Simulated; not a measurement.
# HfBrN: one candidate structure, part 3 of 3

Where does HfBrN go from the start given, structure reported for this formula (Pmmn, No. 59)?

DFT PBE, scalar-relativistic, plane waves, PAW. Earlier steps stand in the parts before.

## (4) Second relaxation

Contents of input.yaml:

```yaml
crystal:
  lattice:
    - [3.5818944765, 0.0, 0.0]
    - [0.0, 4.1423274329, 0.0]
    - [0.0, 0.0, 9.7128399534]
  atoms:
    - { symbol: Hf, position: [0.0, 0.5, 0.0888034509] }
    - { symbol: Hf, position: [0.5, 0.0, 0.9111965491] }
    - { symbol: Br, position: [0.5, 0.5, 0.3042849454] }
    - { symbol: Br, position: [0.0, 0.0, 0.6957150546] }
    - { symbol: "N", position: [0.5, 0.5, 0.9682794818] }
    - { symbol: "N", position: [0.0, 0.0, 0.0317205182] }
basis:
  ecutwfc: 420
kpoints:
  mp_grid: { grid: [8, 8, 4] }
hamiltonian:
  xc: pbe
scf:
  occupations: { method: gaussian, width: 0.02 }
output:
  forces: true
  stress: true
  eigenvalues: true
relax:
  adjacent_minimum: "off"
  f_tol: 0.01
  max_steps: 80
  cell: { stress_tol: 0.05 }
```

On the command line:

```sh
dft run input.yaml --threads 1 --pin off --max-ram 2560MiB --backend cpu --events-out ev --progress --plain --runs-dir out
```

What it wrote (excerpt; [...] marks lines left out):

```text
Warning: RAYON_NUM_THREADS=1 ignored (pool sized by the plan → 1); use --threads N
[...]
Pseudopotentials: kind: paw
Pseudopotential: Hf, paw, valence charge 26, recommended cutoff 420 eV (normal), Hf.paw
Pseudopotential: Br, paw, valence charge 7, recommended cutoff 420 eV (normal), Br.paw
Pseudopotential: N, paw, valence charge 5, recommended cutoff 420 eV (normal), N.paw
Functional definition: PBE
[...]
Crystal: 6 atoms, lattice volume = 144.113 Å³
[...]
    - [3.5818944765, 0.0, 0.0]
    - [0.0, 4.1423274329, 0.0]
    - [0.0, 0.0, 9.7128399534]
  atoms:
    - { symbol: Hf, position: [0.0, 0.4999999999999999, 0.08880345089999998] }
    - { symbol: Hf, position: [0.49999999999999994, 0.0, 0.9111965490999998] }
    - { symbol: Br, position: [0.49999999999999994, 0.4999999999999999, 0.30428494539999995] }
    - { symbol: Br, position: [0.0, 0.0, 0.6957150545999999] }
    - { symbol: N, position: [0.49999999999999994, 0.4999999999999999, 0.9682794817999999] }
    - { symbol: N, position: [0.0, 0.0, 0.03172051819999999] }
```

Run time: 69 s. Hardware: 1 thread of Arm Neoverse V2, shared host; peak memory 0.62 GiB.

Step by step:

```
step  E - E(step 1) (eV/cell)  largest force component (eV/Å)  pressure (GPa)  volume (Å³)
   1                   0.0000                          0.0097            0.01       144.11
   2                   0.0000                          0.0097            0.01       144.11
```

Step 1 is the start. Step 2 repeats the geometry before it on a plane-wave basis chosen anew for that cell, so its energy need not be comparable with the rows above.

|  | before | after | change |
| --- | --- | --- | --- |
| a (Å) | 3.582 | 3.582 | 0.0 % |
| b (Å) | 4.142 | 4.142 | 0.0 % |
| c (Å) | 9.713 | 9.713 | 0.0 % |
| volume (Å³/atom) | 24.02 | 24.02 | 0.0 % |
| shortest distance (Å) | 2.140 | 2.140 | 0.0 % |
| space group (0.01 Å) | Pmmn | Pmmn | same |

Forces and stress were held to the start's 8 operations: a distortion of lower symmetry was not tested.

## (5) Results

What follows sums up all 3 parts. Changes of volume or cell count from the first structure of part 1.

Formation energies count from the elements, computed with the same settings in runs not shown here.

| quantity | value |
| --- | --- |
| cell | a = 3.582 Å, b = 4.142 Å, c = 9.713 Å, α = 90.00°, β = 90.00°, γ = 90.00° |
| space group | Pmmn (No. 59) |
| volume | 24.02 Å³/atom |
| gap on the mesh | 2.10 eV |
| formation energy from the elements | -1.656 eV/atom |

In words: The space group stayed Pmmn, and from the first guess the volume went from 21.12 to 24.02 Å³/atom. With -1.66 eV/atom it lies under the elements, which doesn't yet make it stable against other compounds of them. Spin-orbit coupling is left out, which matters for the bands of Hf. Layers here are held mostly by dispersion, which this level lacks, so their spacing and the stiffness across them are unreliable there.

The gaps are Kohn-Sham values of a semilocal functional, not quasiparticle or optical gaps. Such gaps usually fall short of the measured ones.
